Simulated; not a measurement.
# ClH₆NOSi₂: a spread of methods and bases

How do the results and run time of ClH₆NOSi₂ respond when the settings are drawn wide?

The runs use an electronic-structure code, Gaussian basis; the settings change from run to run.

## (1) The geometry

An earlier PBE0-D4 in a triple-zeta def2 set relaxation fixed the geometry.

11 atoms, charge 0, spin multiplicity 1.

Atoms are counted from 1 here; the program's logs count them from 0.

Bond lengths: N1–Si2 1.692 Å, N1–H6 1.008 Å, N1–H7 1.007 Å, Si2–Cl3 2.072 Å, Si2–O4 1.620 Å, Si2–H8 1.474 Å, O4–Si5 1.643 Å, Si5–H9 1.482 Å, Si5–H10 1.484 Å, Si5–H11 1.484 Å. Angles: Si2–N1–H6 120.8°, Si2–N1–H7 120.0°, H6–N1–H7 111.6°, N1–Si2–Cl3 114.5°, N1–Si2–O4 108.4°, N1–Si2–H8 109.1°, Cl3–Si2–O4 106.3°, Cl3–Si2–H8 105.7°, O4–Si2–H8 112.8°, Si2–O4–Si5 142.5°, O4–Si5–H9 107.3°, O4–Si5–H10 110.1°, O4–Si5–H11 110.5°, H9–Si5–H10 109.7°, H9–Si5–H11 109.8°, H10–Si5–H11 109.5°.

## (2) PBE0/aug-pcseg-2

Options: D3(BJ) with three-body dispersion.

File in.yaml:

```yaml
crystal:
  periodic: [false, false, false]
  atoms:
    - {symbol: N, position_ang: [0.046887, 1.316074, 1.824798]}
    - {symbol: Si, position_ang: [-0.505157, -0.024666, 0.952706]}
    - {symbol: Cl, position_ang: [0.437401, -1.807608, 1.428553]}
    - {symbol: O, position_ang: [-0.221108, 0.235534, -0.620873]}
    - {symbol: Si, position_ang: [0.270774, -0.514427, -1.997928]}
    - {symbol: H, position_ang: [0.960765, 1.703324, 1.651482]}
    - {symbol: H, position_ang: [-0.235021, 1.444416, 2.783094]}
    - {symbol: H, position_ang: [-1.933755, -0.236123, 1.248317]}
    - {symbol: H, position_ang: [0.008225, 0.414998, -3.122585]}
    - {symbol: H, position_ang: [1.722657, -0.813475, -1.925404]}
    - {symbol: H, position_ang: [-0.486268, -1.775044, -2.201459]}
basis:
  gaussian: {orbitals: aug-pcseg-2}
hamiltonian: {xc: {name: PBE0}, dispersion: d3bjatm}
```

Command:

```console
$ dft run in.yaml --threads 2 --pin off --events-out ev --progress --plain --max-ram 22528MiB --backend cuda --devices 0, --max-vram 18GiB
```

Output:

```text
Functional definition: PBE0
  name "PBE0"
  cite "Adamo & Barone, J. Chem. Phys. 110, 6158 (1999) doi:10.1063/1.478522"
  cite "Perdew, Burke & Ernzerhof, Phys. Rev. Lett. 77, 3865 (1996) doi:10.1103/PhysRevLett.77.3865"
  parent pbe
  parameter a = 0.25
  parameter kappa = 0.804
  parameter beta = 0.06672455060314922
  exchange = (1 - a)*pbe_x(kappa = kappa, mu = beta*pi^2/3) + a*exact_x
  correlation = pbe_c(beta = beta)
1778 factors; their error is unknown
mean field evaluation 1: about -31895.1142 eV, gradient 7.8e1 eV
mean field evaluation 2: about -31876.6389 eV, gradient 1.2e2 eV
mean field evaluation 4: about -31905.5491 eV, gradient 7.5e0 eV
mean field evaluation 8: about -31905.6483 eV, gradient 3.2e-1 eV
mean field evaluation 16: about -31905.8065 eV, gradient 1.4e-4 eV
mean field -31905.80645607 eV, -1172.5167607281 hartree, gradient 2.9e-5 eV, S^2 0.000000; 0 other end points of the search recorded, 0 dependent functions left out
reference -31905.80651331 eV, -1172.5167628319 hartree; 33, 33 occupied and 347, 347 virtual orbitals, 1778 factors
Total energy: -31906.05674619 eV, -1172.5259587205 hartree
```

Wall time 3.4 s (1 × H100 (card shared with other runs) with 2 threads of AMD EPYC 7R13, shared host); peak host memory 0.91 GiB.

## (3) PBE-QIDH/aug-cc-pVTZ

Set apart from the defaults: coordinates scaled by 1.12, density fitting with def2-universal-jkfit, high accuracy.

File in.yaml:

```yaml
crystal:
  periodic: [false, false, false]
  atoms:
    - {symbol: N, position_ang: [0.052514, 1.474003, 2.043773]}
    - {symbol: Si, position_ang: [-0.565776, -0.027626, 1.067030]}
    - {symbol: Cl, position_ang: [0.489889, -2.024521, 1.599980]}
    - {symbol: O, position_ang: [-0.247641, 0.263798, -0.695377]}
    - {symbol: Si, position_ang: [0.303267, -0.576159, -2.237679]}
    - {symbol: H, position_ang: [1.076057, 1.907722, 1.849660]}
    - {symbol: H, position_ang: [-0.263223, 1.617745, 3.117065]}
    - {symbol: H, position_ang: [-2.165806, -0.264458, 1.398115]}
    - {symbol: H, position_ang: [0.009212, 0.464798, -3.497295]}
    - {symbol: H, position_ang: [1.929375, -0.911092, -2.156452]}
    - {symbol: H, position_ang: [-0.544621, -1.988050, -2.465634]}
basis:
  gaussian: {orbitals: aug-cc-pVTZ, fitting: {mean_field: def2-universal-jkfit}}
hamiltonian: {xc: {name: PBE-QIDH}}
accuracy: high
output: {forces: true}
```

The command is unchanged.

Output, cut to the lines that bear on the results:

```text
Functional definition: PBE-QIDH
  name "PBE-QIDH"
  cite "Brémond, Sancho-García, Pérez-Jiménez & Adamo, J. Chem. Phys. 141, 031101 (2014) doi:10.1063/1.4890314"
  cite "Perdew, Burke & Ernzerhof, Phys. Rev. Lett. 77, 3865 (1996) doi:10.1103/PhysRevLett.77.3865"
[...]
646 factors; integrals over basis functions are off by at most 1.2e0 eV
[...]
mean field -31885.39263176 eV, -1171.7665665219 hartree, gradient 2.7e-8 eV, S^2 0.000000; 0 other end points of the search recorded, 0 dependent functions left out
17 core orbitals not correlated: weight in the atoms' cores, before any rotation towards them, 1.000 or more for the frozen orbitals, at most 0.000 for the correlated occupied ones
reference -31885.39263468 eV, -1171.7665666291 hartree; 16, 16 occupied and 347, 347 virtual orbitals, 646 factors
second order -28.53262554 eV of doubles, -0.00000000 eV of singles
[...]
Atom 1 at    -0.565776    -0.027626     1.067030 Å, force     1.041180     0.953232    -1.067919 eV/Å
Atom 2 at     0.489889    -2.024521     1.599980 Å, force    -1.242169     2.401435    -0.657107 eV/Å
Atom 3 at    -0.247641     0.263798    -0.695377 Å, force     0.288229    -1.966989     1.123394 eV/Å
Atom 4 at     0.303267    -0.576159    -2.237679 Å, force    -0.311069     0.331033     1.167189 eV/Å
Atom 5 at     1.076057     1.907722     1.849660 Å, force    -3.588952    -1.797859     0.750433 eV/Å
Atom 6 at    -0.263223     1.617745     3.117065 Å, force     1.225778    -0.775177    -3.800043 eV/Å
Atom 7 at    -2.165806    -0.264458     1.398115 Å, force     2.499827     0.374046    -0.518984 eV/Å
Atom 8 at     0.009212     0.464798    -3.497295 Å, force     0.381405    -1.456157     1.994126 eV/Å
Atom 9 at     1.929375    -0.911092    -2.156452 Å, force    -2.414592     0.538459    -0.045088 eV/Å
Atom 10 at    -0.544621    -1.988050    -2.465634 Å, force     1.212088     2.110196     0.400354 eV/Å
Dipole moment:    -0.042092     0.341950     0.007253 e Å
```

It took 8.6 s on 1 × H100 (card shared with other runs) with 2 threads of AMD EPYC 7R13, shared host; peak host memory 1.4 GiB.

Largest force 4.084 eV/Å, dipole 1.66 D.

## (4) B97M-V/aug-pcseg-2

File in.yaml:

```yaml
crystal:
  periodic: [false, false, false]
  atoms:
    - {symbol: N, position_ang: [0.046887, 1.316074, 1.824798]}
    - {symbol: Si, position_ang: [-0.505157, -0.024666, 0.952706]}
    - {symbol: Cl, position_ang: [0.437401, -1.807608, 1.428553]}
    - {symbol: O, position_ang: [-0.221108, 0.235534, -0.620873]}
    - {symbol: Si, position_ang: [0.270774, -0.514427, -1.997928]}
    - {symbol: H, position_ang: [0.960765, 1.703324, 1.651482]}
    - {symbol: H, position_ang: [-0.235021, 1.444416, 2.783094]}
    - {symbol: H, position_ang: [-1.933755, -0.236123, 1.248317]}
    - {symbol: H, position_ang: [0.008225, 0.414998, -3.122585]}
    - {symbol: H, position_ang: [1.722657, -0.813475, -1.925404]}
    - {symbol: H, position_ang: [-0.486268, -1.775044, -2.201459]}
basis:
  gaussian: {orbitals: aug-pcseg-2}
hamiltonian: {xc: {name: B97M-V}}
output: {forces: true}
```

Same command.

Output, cut to the lines that bear on the results:

```text
Functional definition: B97M-V
  name "B97M-V"
  cite "Mardirossian & Head-Gordon, J. Chem. Phys. 142, 074111 (2015) doi:10.1063/1.4907719"
  cite "Becke, J. Chem. Phys. 107, 8554 (1997) doi:10.1063/1.475007"
  cite "Vydrov & Van Voorhis, J. Chem. Phys. 133, 244103 (2010) doi:10.1063/1.3521275"
  # Of w^i u^j: cxij and so on, Table III.
[...]
  gx(w, u) = cx00 + cx01*u + cx02*u^2 + (cx10 + cx11*u)*w
  gss(w, u) = css00 + css02*u^2 + css10*w + (css32*w^3 + css42*w^4)*u^2
  gos(w, u) = cos00 + cos01*u + cos03*u^3 + cos10*w + cos32*w^3*u^2
[...]
      + integral(e_c_pw_mod_opposite_spin*gos(b97_w_opposite, b97_u_opposite)) + vv10(b, c)
1736 factors; their error is unknown
[...]
mean field -31912.02073052 eV, -1172.7451311021 hartree, gradient 3.0e-5 eV, S^2 0.000000; 0 other end points of the search recorded, 0 dependent functions left out
[...]
Atom 1 at    -0.505157    -0.024666     0.952706 Å, force     0.008409     0.041120    -0.092372 eV/Å
Atom 2 at     0.437401    -1.807608     1.428553 Å, force    -0.031600     0.052852    -0.032501 eV/Å
Atom 3 at    -0.221108     0.235534    -0.620873 Å, force     0.050442    -0.147390     0.010842 eV/Å
Atom 4 at     0.270774    -0.514427    -1.997928 Å, force    -0.071564     0.104380     0.167900 eV/Å
Atom 5 at     0.960765     1.703324     1.651482 Å, force    -0.212791    -0.081780     0.096750 eV/Å
Atom 6 at    -0.235021     1.444416     2.783094 Å, force     0.118630    -0.011394    -0.224328 eV/Å
Atom 7 at    -1.933755    -0.236123     1.248317 Å, force     0.138517     0.038922    -0.027486 eV/Å
Atom 8 at     0.008225     0.414998    -3.122585 Å, force     0.027630    -0.087029     0.091810 eV/Å
Atom 9 at     1.722657    -0.813475    -1.925404 Å, force    -0.108103     0.016699    -0.016119 eV/Å
Atom 10 at    -0.486268    -1.775044    -2.201459 Å, force     0.061945     0.089966     0.005846 eV/Å
Dipole moment:     0.066533     0.308415     0.151855 e Å
```

Run time: 6 s. Hardware: 1 × H100 (card shared with other runs) with 2 threads of AMD EPYC 7R13, shared host; peak host memory 1 GiB.

Largest force 0.254 eV/Å, dipole 1.68 D.

## (5) PBE0-DH/def2-mTZVPP

Set apart from the defaults: atoms shaken by 0.15 Å, a point charge of 0.50 e beside it, high accuracy.

File in.yaml:

```yaml
crystal:
  periodic: [false, false, false]
  atoms:
    - {symbol: N, position_ang: [-0.062266, 1.214502, 1.994777]}
    - {symbol: Si, position_ang: [-0.613483, 0.072038, 0.818614]}
    - {symbol: Cl, position_ang: [0.507695, -1.654210, 1.629465]}
    - {symbol: O, position_ang: [-0.309405, 0.447873, -0.786058]}
    - {symbol: Si, position_ang: [0.218025, -0.584929, -1.854736]}
    - {symbol: H, position_ang: [0.901279, 1.697722, 1.507370]}
    - {symbol: H, position_ang: [-0.156409, 1.393485, 2.994627]}
    - {symbol: H, position_ang: [-1.978839, -0.116829, 1.505057]}
    - {symbol: H, position_ang: [-0.154560, 0.145904, -3.103017]}
    - {symbol: H, position_ang: [1.493847, -0.784525, -1.898249]}
    - {symbol: H, position_ang: [-0.269496, -2.134475, -2.292645]}
basis:
  gaussian: {orbitals: def2-mTZVPP, point_charges: [{charge: 0.50, position_ang: [5.832, -0.630, -0.636]}]}
hamiltonian: {xc: {name: PBE0-DH}}
accuracy: high
output: {forces: true}
```

Command:

```console
$ dft run in.yaml --threads 2 --pin off --events-out ev --progress --plain --max-ram 22528MiB --backend cpu
```

Output, cut to the lines that bear on the results:

```text
Functional definition: PBE0-DH
  name "PBE0-DH"
  cite "Brémond & Adamo, J. Chem. Phys. 135, 024106 (2011) doi:10.1063/1.3604569"
  cite "Perdew, Burke & Ernzerhof, Phys. Rev. Lett. 77, 3865 (1996) doi:10.1103/PhysRevLett.77.3865"
[...]
3174 factors; integrals over basis functions are off by at most 2.4e-8 eV
[...]
mean field -31896.38075420 eV, -1172.1703725736 hartree, gradient 4.3e-8 eV, S^2 0.000000; 0 other end points of the search recorded, 0 dependent functions left out
17 core orbitals not correlated: weight in the atoms' cores, before any rotation towards them, 1.000 or more for the frozen orbitals, at most 0.000 for the correlated occupied ones
reference -31896.38075637 eV, -1172.1703726533 hartree; 16, 16 occupied and 126, 126 virtual orbitals, 3174 factors
second order -26.08240575 eV of doubles, -0.00000000 eV of singles
[...]
Atom 1 at    -0.613483     0.072038     0.818614 Å, force    -0.229755     0.139517     4.042074 eV/Å
Atom 2 at     0.507695    -1.654210     1.629465 Å, force    -0.655038     0.545417    -1.553948 eV/Å
Atom 3 at    -0.309405     0.447873    -0.786058 Å, force    -1.361264     0.269052     4.832415 eV/Å
Atom 4 at     0.218025    -0.584929    -1.854736 Å, force    -4.331736    -2.631384    -5.325227 eV/Å
Atom 5 at     0.901279     1.697722     1.507370 Å, force    -3.606654    -1.495196     2.662688 eV/Å
Atom 6 at    -0.156409     1.393485     2.994627 Å, force     0.001816    -0.435205    -0.954914 eV/Å
Atom 7 at    -1.978839    -0.116829     1.505057 Å, force     0.515638    -0.383527    -1.716861 eV/Å
Atom 8 at    -0.154560     0.145904    -3.103017 Å, force     0.152523    -0.154886     0.098470 eV/Å
Atom 9 at     1.493847    -0.784525    -1.898249 Å, force     5.350192    -0.463600     0.503347 eV/Å
Atom 10 at    -0.269496    -2.134475    -2.292645 Å, force     0.059416     2.115242     1.470866 eV/Å
Dipole moment:    -0.138297     0.408122     0.126884 e Å
```

Wall time 37 s (2 threads of AMD EPYC 7R13, shared host); peak memory 0.9 GiB.

Largest force 7.352 eV/Å, dipole 2.16 D.

(Part 1 of 2 ends here.)
